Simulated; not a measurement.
**LiRh under changes of volume**

One of the cells (13.179 Å³/atom); the others are scaled copies at fixed shape and fractional positions:

```
CELL_PARAMETERS angstrom
2.65230 0.00000 0.00000
-1.32615 2.29696 0.00000
0.00000 0.00000 4.32660
ATOMIC_POSITIONS crystal
Rh 0.66667 0.33333 0.00000
Li 0.00000 0.00000 0.50000
```

The cell comes from a database or a generator and needn't be the stable form of this composition.

* Program: an electronic-structure code
* Functional: BLYP
* Dispersion: D3(BJ)
* Potentials or basis: built-in PAW
* Cutoff: 420 eV (not typed: the program's choice for these potentials)
* k mesh: 11 × 11 × 6
* Occupations: fermi-dirac, width 0.05 eV
* Spin: no spin polarisation

```csv
volume (Å³/atom),energy over the lowest point (meV/atom),pressure (GPa)
12.389,?,?
12.652,0.00,-1.0
12.916,3.96,-3.6
13.179,11.92,-5.9
13.443,23.39,-7.9
13.707,37.99,-9.7
13.970,55.33,-11.2
```

Problem. What does the run at 12.389 Å³/atom give?

Solution. Energy over the lowest point 0.54 meV/atom; pressure 1.9 GPa.

Worked out: A Birch-Murnaghan fit of order 3 (a polynomial in V^(-2/3)) to the other rows has its minimum at 12.55 Å³/atom, just outside them, with B0 = V·E''(V) = 136 GPa and B' = 4.7 at fixed shape and positions, which overstates the stiffness. It gives 0.49 meV/atom at 12.389 Å³/atom, against the run's 0.54, and -dE/dV = 1.8 GPa, against 1.9.

Energies are extrapolated to zero smearing.

Caveats: pairwise dispersion overbinds metals, which lowers pressure and volume; the PAW data sets come from PBE, with cores solved anew for the run's functional, which leaves a small shift of forces and pressure.

Run times: 7 timed runs behind this (BLYP+D3(BJ) single point; inputs of 2 atoms) needed 1.3 to 1.9 s of wall time each (median 1.4 s), on 2 threads of Arm Neoverse V1. Launch command: `dft run input.yaml --threads 2 --pin off --max-ram 5120MiB --backend cpu --events-out ev --progress --plain --runs-dir out`. The hosts were shared, so the times are rough. The program was a development build.
